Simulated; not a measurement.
## CoMo: the effect of functional

Crystal: CoMo.

```
Mo Co
1.0
     2.73039    0.00000    0.00000
    -1.36520    2.36459    0.00000
     0.00000    0.00000    4.23867
Mo Co
1 1
Direct
  0.33333 0.66667 0.00000
  0.66667 0.33333 0.50000
```

The cell comes from a database or a generator and needn't be the stable form of this composition.

The cell isn't the ideal one: volume scaled by 1.04.

Alike in all runs:

```yaml
Program: an electronic-structure code
Task: single point
Potentials_or_basis: built-in PAW
k_mesh: 11 × 11 × 7
Occupations: fermi-dirac, width 0.05 eV
Spin: collinear spin, ferromagnetic start
Starting_moments: "[1.0, 2.0] μB"
```

```tsv
functional	cutoff	pressure (GPa)	moment (μB)
LDA	420 eV (not typed: the program's choice for these potentials)	?	?
PBEsol	420 eV (not typed: the program's choice for these potentials)	-15.2	0.58
r2SCAN	500 eV (not typed: the program's choice for these potentials)	-8.4	1.11
```

Q: What does the run with functional LDA give?

A: Pressure -21.0 GPa; moment 0.45 μB.

Caveats: the PAW data sets come from PBE, with cores solved anew for the run's functional, which leaves a small shift of forces and pressure; the magnetic or orbital state may not be the lowest (some runs); the starting moments weren't kept (some runs).

Runs at the PBE level aren't shown here.

Wall times with 2 atoms in the input: PBEsol single point, 20 s; r2SCAN single point, 51 s; LDA single point, 55 s. They ran on 2 threads of Intel Xeon at 2.5 GHz (Skylake/Cascade Lake). The times give a sense of scale, and aren't a controlled comparison. The hosts were shared, so the times are rough. The program was a development build.
